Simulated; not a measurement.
# Sr3V2O8: from the listed structure to its properties, part 3 of 4

This session takes Sr3V2O8 and sets out to relax cell and atoms and compute bands, density of states and charges.

DFT PBEsol, scalar-relativistic, plane waves, PAW. Earlier steps stand in the parts before.

## 4. Relaxing cell and atoms

File input.yaml:

```yaml
crystal:
  lattice:
    - [2.7898009665, 1.610692339, 6.6620025122]
    - [-2.7898009665, 1.610692339, 6.6620025122]
    - [0.0, -3.221384678, 6.6620025122]
  atoms:
    - { symbol: Sr, position: [0.0, 0.0, 0.0] }
    - { symbol: Sr, position: [0.7982325361, 0.7982325361, 0.7982325361] }
    - { symbol: Sr, position: [0.2017674639, 0.2017674639, 0.2017674639] }
    - { symbol: V, position: [0.593861763, 0.593861763, 0.593861763] }
    - { symbol: V, position: [0.406138237, 0.406138237, 0.406138237] }
    - { symbol: O, position: [0.678498241, 0.678498241, 0.678498241] }
    - { symbol: O, position: [0.321501759, 0.321501759, 0.321501759] }
    - { symbol: O, position: [0.731872887, 0.231179741, 0.731872887] }
    - { symbol: O, position: [0.731872887, 0.731872887, 0.231179741] }
    - { symbol: O, position: [0.231179741, 0.731872887, 0.731872887] }
    - { symbol: O, position: [0.268127113, 0.768820259, 0.268127113] }
    - { symbol: O, position: [0.768820259, 0.268127113, 0.268127113] }
    - { symbol: O, position: [0.268127113, 0.268127113, 0.768820259] }
basis:
  ecutwfc: 420
kpoints:
  mp_grid: { grid: [6, 6, 6] }
hamiltonian:
  xc: pbesol
scf:
  occupations: { method: gaussian, width: 0.02 }
output:
  forces: true
  stress: true
  eigenvalues: true
relax:
  adjacent_minimum: "off"
  f_tol: 0.005
  max_steps: 80
  cell: { stress_tol: 0.05 }
```

Started as:

```console
> dft run input.yaml --threads 4 --pin off --max-ram 10240MiB --backend cpu --events-out ev --progress --plain --runs-dir out
```

Output:

```text
Warning: RAYON_NUM_THREADS=4 ignored (pool sized by the plan → 4); use --threads N
Engine: dft, x86_64-unknown-linux-gnu
Pseudopotentials: kind: paw
Pseudopotential: Sr, paw, valence charge 10, recommended cutoff 420 eV (normal), Sr.paw
Pseudopotential: V, paw, valence charge 13, recommended cutoff 420 eV (normal), V.paw
Pseudopotential: O, paw, valence charge 6, recommended cutoff 420 eV (normal), O.paw
Functional definition: PBEsol
  exchange = pbesol_x
  correlation = pbesol_c
Crystal: 13 atoms, lattice volume = 179.615 Å³
Basis set: ecut = 420 eV, 3551 PW (Γ), exchange–correlation on 100×100×100 points (8 copies of the dense FFT grid, shifted against one another)
Bands: 65, of which v1, the nominal top of the filled ones, is band 52 counted from 1 (51 counted from 0)
Symmetry: 12 space group operations
Space group: R-3m (ITA 166), of the structure as read, at distance tolerance 5.6e-5 Å
k-points: 32 of 216
Non-local potential: Sr, projectors of the file, l = 0: 3, l = 1: 2, l = 2: 2
Non-local potential: V, projectors of the file, l = 0: 3, l = 1: 2, l = 2: 3, l = 3: 1
Non-local potential: O, projectors of the file, l = 0: 2, l = 1: 2, l = 2: 1
PAW form: soft (Blöchl's): semilocal exchange-correlation on the pseudo side does not see the compensation charge
PAW frozen core: Sr, regenerated for the run's functional, and the local potential with it (the file was generated under x = pbe(κ = 0.804, μ = 0.2195149727645171), c = pbe(β = 0.06672455060314922))
PAW frozen core: V, regenerated for the run's functional, and the local potential with it (the file was generated under x = pbe(κ = 0.804, μ = 0.2195149727645171), c = pbe(β = 0.06672455060314922))
PAW frozen core: O, regenerated for the run's functional, and the local potential with it (the file was generated under x = pbe(κ = 0.804, μ = 0.2195149727645171), c = pbe(β = 0.06672455060314922))
PAW one-centre angular grid: Sr, 110 points (default); XC on 64 Gauss nodes
PAW one-centre angular grid: V, 590 points (default); XC on 64 Gauss nodes
PAW one-centre angular grid: O, 110 points (default); XC on 64 Gauss nodes
Initial density: superposition of atomic densities (neutral atoms: chi_scale 0, normalization atom), corrected by the library's trained network
Initial wavefunctions: pseudopotential atomic-orbital guess
Functional: x = pbesol(κ = 0.804, μ = 0.12345679012345678), c = pbesol(β = 0.046)
SCF iter   1: F=—  HF=-20751.687354 eV  |F-HF|=—  |Δ(HF+E_count)|=         —  Δρ=1.52e-2  dr2=3.59e-1  ethr=1.77e-3  ⟨swp⟩=8.8  Hψ=9942  notcnv=0  defer=11
preconditioner: auto → Resta (q_TF=auto, 2.491 Å⁻¹)  ε∞=5.0  [insulator: Δε(μ)=3.528 eV  Ē_g=12.607 eV  σ=0.020 eV  W_gap=1.00  n_scr=46 (ndim 8)  ℏωp=25.1 eV  f_vac=0.000  D(μ)=0.00/eV (n_scr^D=0)  ε∞_Penn≈5.0]
SCF iter   2: F=—  HF=-20751.614899 eV  |F-HF|=—  |Δ(HF+E_count)|=   7.25e-2  Δρ=3.69e-3  dr2=2.96e-2  ethr=3.45e-4  ⟨swp⟩=2.0  Hψ=3284  notcnv=0  defer=288
SCF iter   3: F=—  HF=-20751.611799 eV  |F-HF|=—  |Δ(HF+E_count)|=   3.10e-3  Δρ=1.21e-3  dr2=3.18e-3  ethr=2.85e-5  ⟨swp⟩=2.0  Hψ=2689  notcnv=0  defer=288
SCF iter   4: F=—  HF=-20751.611732 eV  |F-HF|=—  |Δ(HF+E_count)|=   6.73e-5  Δρ=1.47e-4  dr2=2.34e-5  ethr=3.06e-6  ⟨swp⟩=2.0  Hψ=2209  notcnv=0  defer=288
SCF iter   5: F=—  HF=-20751.611967 eV  |F-HF|=—  |Δ(HF+E_count)|=   2.36e-4  Δρ=3.96e-5  dr2=2.91e-6  ethr=2.25e-8  ⟨swp⟩=2.2  Hψ=3454  notcnv=0  defer=288
SCF iter   6: F=—  HF=-20751.611970 eV  |F-HF|=—  |Δ(HF+E_count)|=   2.34e-6  Δρ=9.31e-6  dr2=1.70e-7  ethr=2.80e-9  ⟨swp⟩=2.0  Hψ=2619  notcnv=0  defer=288
SCF iter   7: F=-20751.611970 eV  HF=-20751.611970 eV  |F-HF|=2.04e-9  |Δ(HF+E_count)|=   5.83e-8  Δρ=2.54e-6  dr2=1.02e-8  ethr=9.62e-11  ⟨swp⟩=11.8  Hψ=9844  notcnv=0
SCF 1 converged in 7 iterations: F = -20751.611970 eV  dr2 = 1.02e-8
relax step   1: F+E_penalty+E_count = -20751.61196988 eV  Δ(F+E_penalty+E_count) = +0.000e0 eV  max|allowed force component| = 1.843e-2 eV/Å  Δτ_max = 0.0000 Å  P = -0.085 GPa  Ω = 179.615 Å³  (7 SCF iters, dr2 threshold 1.00e-7 eV, accepted)
Crystal: 13 atoms, lattice volume = 179.162 Å³
Basis set: ecut = 420 eV, 3527 PW (Γ), exchange–correlation on 100×100×100 points (8 copies of the dense FFT grid, shifted against one another)
Initial density: handed on by an earlier stage of this run
Initial wavefunctions: those handed on with the density
iter 1 solved again at ethr=1.96e-7 eV; its pass at ethr=3.10e-3 eV (dr2=2.04e-4 eV) is discarded
SCF iter   1: F=—  HF=-20751.613383 eV  |F-HF|=—  |Δ(HF+E_count)|=         —  Δρ=3.43e-4  dr2=2.24e-4  ethr=1.96e-7  ⟨swp⟩=3.6  Hψ=9788  notcnv=0
preconditioner: auto → Resta (q_TF=auto, 2.492 Å⁻¹)  ε∞=4.9  [insulator: Δε(μ)=3.661 eV  Ē_g=12.657 eV  σ=0.020 eV  W_gap=1.00  n_scr=46 (ndim 8)  ℏωp=25.1 eV  f_vac=0.000  D(μ)=0.00/eV (n_scr^D=0)  ε∞_Penn≈4.9]
SCF iter   2: F=—  HF=-20751.613338 eV  |F-HF|=—  |Δ(HF+E_count)|=   4.58e-5  Δρ=1.70e-4  dr2=5.72e-5  ethr=1.96e-7  ⟨swp⟩=2.6  Hψ=2783  notcnv=0
SCF iter   3: F=—  HF=-20751.613359 eV  |F-HF|=—  |Δ(HF+E_count)|=   2.13e-5  Δρ=2.79e-5  dr2=1.81e-6  ethr=5.50e-8  ⟨swp⟩=2.0  Hψ=2989  notcnv=0
SCF iter   4: F=—  HF=-20751.613524 eV  |F-HF|=—  |Δ(HF+E_count)|=   1.65e-4  Δρ=1.17e-5  dr2=1.95e-7  ethr=1.74e-9  ⟨swp⟩=2.4  Hψ=3473  notcnv=0
iter 5 did not close the SCF: its close was put off for the readings that it lacked (scf_convergence_deferred on its scf_iter line)
SCF iter   5: F=-20751.613524 eV  HF=-20751.613524 eV  |F-HF|=2.33e-9  |Δ(HF+E_count)|=   4.78e-9  Δρ=3.07e-6  dr2=1.29e-8  ethr=1.88e-10  ⟨swp⟩=2.0  Hψ=3402  notcnv=0
SCF iter   6: F=-20751.613524 eV  HF=-20751.613524 eV  |F-HF|=2.40e-10  |Δ(HF+E_count)|=   2.11e-9  Δρ=8.29e-7  dr2=1.14e-9  ethr=1.24e-11  ⟨swp⟩=3.4  Hψ=7265  notcnv=0
SCF 2 converged in 6 iterations: F = -20751.613524 eV  dr2 = 1.14e-9
relax step   2: F+E_penalty+E_count = -20751.61352400 eV  Δ(F+E_penalty+E_count) = -1.554e-3 eV  max|allowed force component| = 2.445e-2 eV/Å  Δτ_max = 0.0038 Å  P = +0.090 GPa  Ω = 179.162 Å³  energy of the carried Pulay correction = +1.602e-3 eV  (6 SCF iters, dr2 threshold 3.58e-8 eV, rejected (line search))
Crystal: 13 atoms, lattice volume = 179.416 Å³
iter 1 solved again at ethr=6.49e-8 eV; its pass at ethr=3.10e-3 eV (dr2=6.75e-5 eV) is discarded
SCF iter   1: F=—  HF=-20751.612583 eV  |F-HF|=—  |Δ(HF+E_count)|=         —  Δρ=2.42e-4  dr2=7.76e-5  ethr=6.49e-8  ⟨swp⟩=3.0  Hψ=9326  notcnv=0
preconditioner: auto → Resta (q_TF=auto, 2.491 Å⁻¹)  ε∞=4.9  [insulator: Δε(μ)=3.664 eV  Ē_g=12.656 eV  σ=0.020 eV  W_gap=1.00  n_scr=46 (ndim 8)  ℏωp=25.1 eV  f_vac=0.000  D(μ)=0.00/eV (n_scr^D=0)  ε∞_Penn≈4.9]
SCF iter   2: F=—  HF=-20751.612625 eV  |F-HF|=—  |Δ(HF+E_count)|=   4.20e-5  Δρ=1.22e-4  dr2=2.02e-5  ethr=6.49e-8  ⟨swp⟩=2.7  Hψ=3063  notcnv=0
SCF iter   3: F=—  HF=-20751.612612 eV  |F-HF|=—  |Δ(HF+E_count)|=   1.30e-5  Δρ=1.77e-5  dr2=6.47e-7  ethr=1.94e-8  ⟨swp⟩=2.1  Hψ=2986  notcnv=0
SCF iter   4: F=—  HF=-20751.612789 eV  |F-HF|=—  |Δ(HF+E_count)|=   1.77e-4  Δρ=8.30e-6  dr2=9.75e-8  ethr=6.22e-10  ⟨swp⟩=2.6  Hψ=3473  notcnv=0
SCF iter   5: F=—  HF=-20751.612789 eV  |F-HF|=—  |Δ(HF+E_count)|=   1.01e-8  Δρ=1.92e-6  dr2=5.76e-9  ethr=9.38e-11  ⟨swp⟩=2.0  Hψ=3392  notcnv=0
SCF iter   6: F=—  HF=-20751.612789 eV  |F-HF|=—  |Δ(HF+E_count)|=   1.55e-9  Δρ=4.35e-7  dr2=3.51e-10  ethr=5.54e-12  ⟨swp⟩=2.0  Hψ=2830  notcnv=0
SCF iter   7: F=-20751.612789 eV  HF=-20751.612789 eV  |F-HF|=1.46e-11  |Δ(HF+E_count)|=  2.18e-11  Δρ=1.49e-7  dr2=4.10e-11  ethr=1.00e-12  ⟨swp⟩=6.2  Hψ=8186  notcnv=0
SCF 3 converged in 7 iterations: F = -20751.612789 eV  dr2 = 4.10e-11
relax step   3: F+E_penalty+E_count = -20751.61278861 eV  Δ(F+E_penalty+E_count) = -8.187e-4 eV  max|allowed force component| = 7.038e-3 eV/Å  Δτ_max = 0.0014 Å  P = +0.003 GPa  Ω = 179.416 Å³  energy of the carried Pulay correction = +7.046e-4 eV  (7 SCF iters, accepted)
Crystal: 13 atoms, lattice volume = 179.394 Å³
iter 1 solved again at ethr=2.52e-8 eV; its pass at ethr=3.10e-3 eV (dr2=2.62e-5 eV) is discarded
SCF iter   1: F=—  HF=-20751.612658 eV  |F-HF|=—  |Δ(HF+E_count)|=         —  Δρ=1.08e-4  dr2=2.94e-5  ethr=2.52e-8  ⟨swp⟩=3.0  Hψ=8248  notcnv=0
preconditioner: auto → Resta (q_TF=auto, 2.491 Å⁻¹)  ε∞=4.9  [insulator: Δε(μ)=3.663 eV  Ē_g=12.656 eV  σ=0.020 eV  W_gap=1.00  n_scr=46 (ndim 8)  ℏωp=25.1 eV  f_vac=0.000  D(μ)=0.00/eV (n_scr^D=0)  ε∞_Penn≈4.9]
SCF iter   2: F=—  HF=-20751.612694 eV  |F-HF|=—  |Δ(HF+E_count)|=   3.61e-5  Δρ=5.03e-5  dr2=6.93e-6  ethr=2.52e-8  ⟨swp⟩=2.1  Hψ=2373  notcnv=0
SCF iter   3: F=—  HF=-20751.612875 eV  |F-HF|=—  |Δ(HF+E_count)|=   1.81e-4  Δρ=8.71e-6  dr2=2.38e-7  ethr=6.66e-9  ⟨swp⟩=2.7  Hψ=3238  notcnv=0
SCF iter   4: F=—  HF=-20751.612875 eV  |F-HF|=—  |Δ(HF+E_count)|=   4.10e-8  Δρ=2.86e-6  dr2=1.34e-8  ethr=2.29e-10  ⟨swp⟩=2.2  Hψ=2972  notcnv=0
iter 5 did not close the SCF: its close was put off for the readings that it lacked (scf_convergence_deferred on its scf_iter line)
SCF iter   5: F=-20751.612875 eV  HF=-20751.612875 eV  |F-HF|=4.00e-10  |Δ(HF+E_count)|=   1.26e-9  Δρ=9.32e-7  dr2=1.33e-9  ethr=1.29e-11  ⟨swp⟩=2.2  Hψ=3409  notcnv=0
SCF iter   6: F=-20751.612875 eV  HF=-20751.612875 eV  |F-HF|=4.37e-11  |Δ(HF+E_count)|=  1.02e-10  Δρ=3.20e-7  dr2=1.28e-10  ethr=1.27e-12  ⟨swp⟩=3.0  Hψ=7550  notcnv=0
SCF 4 converged in 6 iterations: F = -20751.612875 eV  dr2 = 1.28e-10
relax step   4: F+E_penalty+E_count = -20751.61287482 eV  Δ(F+E_penalty+E_count) = -8.621e-5 eV  max|allowed force component| = 3.084e-3 eV/Å  Δτ_max = 0.0011 Å  P = +0.010 GPa  Ω = 179.394 Å³  energy of the carried Pulay correction = +7.825e-4 eV  (6 SCF iters, dr2 threshold 3.10e-9 eV, accepted)
Initial wavefunctions: pseudopotential atomic-orbital guess (no wavefunctions were taken with the density)
iter 1 solved again at ethr=1.89e-6 eV; its pass at ethr=3.10e-3 eV (dr2=1.96e-3 eV) is discarded
SCF iter   1: F=—  HF=-20751.611947 eV  |F-HF|=—  |Δ(HF+E_count)|=         —  Δρ=1.30e-5  dr2=1.10e-7  ethr=1.89e-6  ⟨swp⟩=3.6  Hψ=14893  notcnv=0
eigensolver tolerance schedule: the retry pair's looser diagonalisation over-reported the residual by 17838.39 of it (diagonalisation noise at an unbounded share of the residual, at the tolerance the schedule requests for it); recorded, not acted on — ethr = c·dr2/N_el stays at c = 1.0e-1
preconditioner: auto → Resta (q_TF=auto, 2.491 Å⁻¹)  ε∞=4.9  [insulator: Δε(μ)=3.664 eV  Ē_g=12.657 eV  σ=0.020 eV  W_gap=1.00  n_scr=46 (ndim 8)  ℏωp=25.1 eV  f_vac=0.000  D(μ)=0.00/eV (n_scr^D=0)  ε∞_Penn≈4.9]
SCF iter   2: F=—  HF=-20751.612171 eV  |F-HF|=—  |Δ(HF+E_count)|=   2.24e-4  Δρ=6.45e-6  dr2=4.15e-8  ethr=1.06e-10  ⟨swp⟩=4.0  Hψ=6472  notcnv=0
SCF iter   3: F=—  HF=-20751.612171 eV  |F-HF|=—  |Δ(HF+E_count)|=  8.33e-10  Δρ=3.89e-6  dr2=1.12e-8  ethr=3.99e-11  ⟨swp⟩=2.2  Hψ=2639  notcnv=0
SCF iter   4: F=—  HF=-20751.612171 eV  |F-HF|=—  |Δ(HF+E_count)|=   4.70e-9  Δρ=9.34e-7  dr2=1.02e-9  ethr=1.07e-11  ⟨swp⟩=2.0  Hψ=3335  notcnv=0
iter 5 did not close the SCF: its close was put off for the readings that it lacked (scf_convergence_deferred on its scf_iter line)
SCF iter   5: F=-20751.612171 eV  HF=-20751.612171 eV  |F-HF|=8.37e-11  |Δ(HF+E_count)|=  2.11e-10  Δρ=2.90e-7  dr2=1.08e-10  ethr=1.00e-12  ⟨swp⟩=2.0  Hψ=2832  notcnv=0
SCF iter   6: F=-20751.612171 eV  HF=-20751.612171 eV  |F-HF|=1.09e-11  |Δ(HF+E_count)|=  2.18e-11  Δρ=8.43e-8  dr2=1.04e-11  ethr=1.00e-12  ⟨swp⟩=3.5  Hψ=6975  notcnv=0
SCF 5 converged in 6 iterations: F = -20751.612171 eV  dr2 = 1.04e-11
relax step   5: F+E_penalty+E_count = -20751.61217055 eV  Δ(F+E_penalty+E_count) = +7.043e-4 eV  max|allowed force component| = 3.064e-3 eV/Å  Δτ_max = 0.0000 Å  P = +0.003 GPa  Ω = 179.394 Å³  stress off target by 2.78e-2 GPa  SCF on the basis re-selected at this cell (its energy is not comparable with the rows above)  (6 SCF iters)
basis re-selected at this cell: Δ(F+E_penalty+E_count) = +7.043e-4 eV, ΔP = -0.007 GPa vs the last step (what re-selecting the basis moved, of the pressure what is left beyond the Pulay correction that the steps carried, after the strain that the cell walked since its last selection, with what the two solves' SCF thresholds leave and, on support functions, any second-order correction that the steps lacked; it is no measure of the basis error at this ecutwfc). This SCF's stress stands 2.78e-2 GPa from its target on what of the cell is left free (relax.cell.stress_tol is 5.00e-2 GPa) and its largest allowed force component is 3.06e-3 eV/Å (relax.f_tol is 5.00e-3 eV/Å): within both
SCF converged after 6 iterations
Free energy (F): -20751.612171 eV
Harris-Foulkes:  -20751.612171 eV  (|F-HF|=1.09e-11)
Internal energy: -20751.612171 eV  (E = F + TS)
E sigma→0 (E₀):  -20751.612171 eV
Fermi energy:    8.744299 eV
--- Per-component energies (eV) ---
  E_band       = -761.587698
  E_kinetic    = 2809.298286
  E_local      = -7603.207593  (includes V_loc(G=0)·N_el)
  E_nonlocal   = 898.016123
  E_hartree    = 2748.316080
  E_xc         = -1360.094233
  E_vxc        = -1566.401325  (∫ρ·V_xc dr)
  E_paw        = -11318.759749  (= ΣΔE_a)
  E_vpaw       = -795.945500  (= ΣTr[D̂ρ^β])
  E_aug_tail   = 0.019946  (compensation charges beyond the density's cutoff)
  E_ewald      = -6926.185735
  E_core_change = 0.984704  (= ΣΔE_core)
  E_smearing   = -0.000000  (= −TS)
  E_closure    = -0.000000  (closes the sum)
  Σ components = -20751.612171   (vs F -20751.612171, Δ=0.00e0)
--- Forces (eV/Å), atoms counted from 1 ---
  atom   1  Sr     0.00000000    -0.00000000     0.00000000
  atom   2  Sr     0.00000000     0.00000000    -0.00098250
  atom   3  Sr    -0.00000000    -0.00000000     0.00098250
  atom   4  V     -0.00000000     0.00000000    -0.00036863
  atom   5  V      0.00000000    -0.00000000     0.00036863
  atom   6  O     -0.00000000    -0.00000000     0.00306422
  atom   7  O      0.00000000     0.00000000    -0.00306422
  atom   8  O     -0.00156517     0.00090365     0.00107245
  atom   9  O     -0.00000000    -0.00180730     0.00107245
  atom  10  O      0.00156517     0.00090365     0.00107245
  atom  11  O      0.00156517    -0.00090365    -0.00107245
  atom  12  O     -0.00156517    -0.00090365    -0.00107245
  atom  13  O      0.00000000     0.00180730    -0.00107245
  max |Σ_I F_I| component: 1.21e-17 eV/Å
--- Stress (GPa, compression-positive) ---
       -0.009589       0.000000      -0.000000
        0.000000      -0.009589       0.000000
       -0.000000       0.000000       0.027800
  P = ⅓ Tr σ = 0.0029 GPa (0.029 kbar)
--- Band table (eV; the first three rows and the last of 32) ---
  k-point 0: bands = ["-56.0569", "-56.0565", "-30.1631", "-30.1631", "-30.1628", "-30.1628", "-30.1518", "-30.1443", "-25.0851", "-25.0112", "-24.9872", "-9.7053", "-9.4883", "-8.9917", "-8.8901", "-8.8901", "-8.7521", "-8.6950", "-8.6950", "-7.2603", "-7.2603", "-7.1463", "-7.1463", "-6.8215", "-6.7942", "-6.7942", "-6.7236", "-6.2944", "3.5400", "3.8985", "3.8985", "3.9345", "4.0344", "4.0436", "4.0436", "4.4050", "4.4050", "4.6290", "4.6520", "4.6520", "5.1195", "5.1195", "5.1378", "5.5988", "5.5988", "5.9304", "6.4350", "6.4350", "6.5629", "6.5629", "6.6328", "6.9123", "10.8630", "10.8630", "10.8910", "10.8910", "11.9753", "12.4957", "12.6195", "12.6195", "12.7525", "12.7525", "12.8550", "13.9709", "13.9709"]
  k-point 1: bands = ["-56.0569", "-56.0565", "-30.1634", "-30.1631", "-30.1628", "-30.1627", "-30.1516", "-30.1444", "-25.0789", "-25.0115", "-24.9925", "-9.6797", "-9.5207", "-9.0802", "-8.9212", "-8.8615", "-8.7991", "-8.7006", "-8.6516", "-7.2261", "-7.2173", "-7.1151", "-7.1114", "-6.8339", "-6.8126", "-6.7685", "-6.6900", "-6.3038", "3.4785", "3.6988", "3.8521", "3.8892", "3.9441", "4.0788", "4.3017", "4.3969", "4.4196", "4.6186", "4.6726", "4.7999", "5.0503", "5.1076", "5.2041", "5.5736", "5.6349", "5.9302", "6.3500", "6.4808", "6.4874", "6.5333", "6.5956", "6.7913", "10.8188", "10.8932", "10.9448", "10.9761", "12.2081", "12.4133", "12.5222", "12.5595", "12.7661", "12.7742", "12.8110", "14.0112", "14.0714"]
  k-point 2: bands = ["-56.0569", "-56.0566", "-30.1638", "-30.1631", "-30.1629", "-30.1626", "-30.1513", "-30.1446", "-25.0633", "-25.0120", "-25.0065", "-9.6740", "-9.5125", "-9.2045", "-8.9759", "-8.9056", "-8.7929", "-8.7162", "-8.6504", "-7.1594", "-7.1151", "-7.0550", "-7.0161", "-6.8660", "-6.8656", "-6.6955", "-6.6475", "-6.3279", "3.4261", "3.4710", "3.8026", "3.8473", "3.9142", "4.0950", "4.1333", "4.4154", "4.4879", "4.6365", "4.7628", "4.8558", "5.1994", "5.2120", "5.3763", "5.5038", "5.7570", "5.9276", "5.9314", "6.3861", "6.4672", "6.5344", "6.5936", "6.6581", "10.6597", "10.9793", "11.0584", "11.1651", "12.1059", "12.2667", "12.3521", "12.4131", "12.7323", "12.7781", "13.5735", "14.1854", "14.3525"]
  k-point 31: bands = ["-56.0568", "-56.0566", "-30.1637", "-30.1637", "-30.1622", "-30.1622", "-30.1501", "-30.1460", "-25.0805", "-25.0163", "-24.9866", "-9.7238", "-9.6947", "-8.8290", "-8.8290", "-8.7697", "-8.7697", "-8.7654", "-8.6112", "-7.3053", "-7.3053", "-6.9498", "-6.9498", "-6.9305", "-6.9305", "-6.8562", "-6.6072", "-6.5589", "3.6747", "3.7209", "3.9151", "3.9151", "4.1295", "4.1295", "4.2310", "4.2310", "4.3718", "4.5833", "4.7249", "4.7249", "4.8800", "4.8800", "5.0520", "5.5956", "5.5956", "5.9200", "6.4670", "6.4670", "6.6455", "6.8977", "6.9121", "6.9121", "10.8126", "10.8126", "10.9218", "10.9218", "11.9966", "12.3576", "12.3576", "12.3893", "12.9078", "12.9078", "13.1366", "13.8450", "14.0855"]
--- Relaxed structure (4 steps of the walk, 3 accepted, 1 SCFs on fresh bases) ---
  F+E_penalty+E_count = -20751.61217055 eV   max|allowed force component| = 3.064e-3 eV/Å   (the final SCF, on the basis selected at the relaxed cell)
  cell:  # Å, volume = 179.3936 Å³
    - [2.787698321972167, 1.6094783766100988, 6.663843764138147]
    - [-2.787698321972167, 1.6094783766100988, 6.663843764138147]
    - [-5.001919533315822e-34, -3.2189567532201977, 6.663843764138147]
  atoms:
    - { symbol: Sr, position: [-3.2387195312551084e-22, -5.107136134168862e-22, -4.1729278327119854e-22] }
    - { symbol: Sr, position: [0.7981100817834965, 0.7981100817834965, 0.7981100817834965] }
    - { symbol: Sr, position: [0.20188991821650337, 0.20188991821650337, 0.20188991821650337] }
    - { symbol: V, position: [0.5938488584496069, 0.5938488584496069, 0.5938488584496069] }
    - { symbol: V, position: [0.40615114155039317, 0.40615114155039317, 0.40615114155039317] }
    - { symbol: O, position: [0.6784923607973384, 0.6784923607973384, 0.6784923607973384] }
    - { symbol: O, position: [0.32150763920266145, 0.32150763920266145, 0.32150763920266145] }
    - { symbol: O, position: [0.7319233680251929, 0.23102614897684703, 0.7319233680251929] }
    - { symbol: O, position: [0.7319233680251929, 0.7319233680251929, 0.23102614897684698] }
    - { symbol: O, position: [0.23102614897684703, 0.7319233680251929, 0.7319233680251929] }
    - { symbol: O, position: [0.2680766319748071, 0.7689738510231527, 0.268076631974807] }
    - { symbol: O, position: [0.7689738510231527, 0.2680766319748071, 0.268076631974807] }
    - { symbol: O, position: [0.268076631974807, 0.268076631974807, 0.7689738510231529] }
```

Run time: 63 s. Hardware: 4 threads of Intel Xeon at 2.50GHz (Skylake/Cascade Lake), shared host; peak memory 0.84 GiB.

Relaxation path:

```csv
step,E - E(step 1) (eV/cell),largest force component (eV/Å),pressure (GPa),volume (Å³)
1,0.0000,0.0184,-0.09,179.61
2,-0.0016,0.0244,0.09,179.16
3,-0.0008,0.0070,0.00,179.42
4,-0.0009,0.0031,0.01,179.39
5,-0.0002,0.0031,0.00,179.39
```

Step 1 is the start. Step 5 repeats the geometry before it on a plane-wave basis chosen anew for that cell, so its energy need not be comparable with the rows above. Step 2 was tried and not accepted.

Lengths and angles in the start's conventional setting:

|  | before | after | change |
| --- | --- | --- | --- |
| a (Å) | 5.580 | 5.575 | -0.1 % |
| b (Å) | 5.580 | 5.575 | -0.1 % |
| c (Å) | 19.986 | 19.992 | 0.0 % |
| volume (Å³/atom) | 13.82 | 13.80 | -0.1 % |
| shortest distance (Å) | 1.692 | 1.692 | 0.0 % |
| space group (0.01 Å) | R-3m | R-3m | same |

The run keeps the 12 symmetry operations of the start, so it could not have lowered the symmetry.

[end of part 3 of 4]
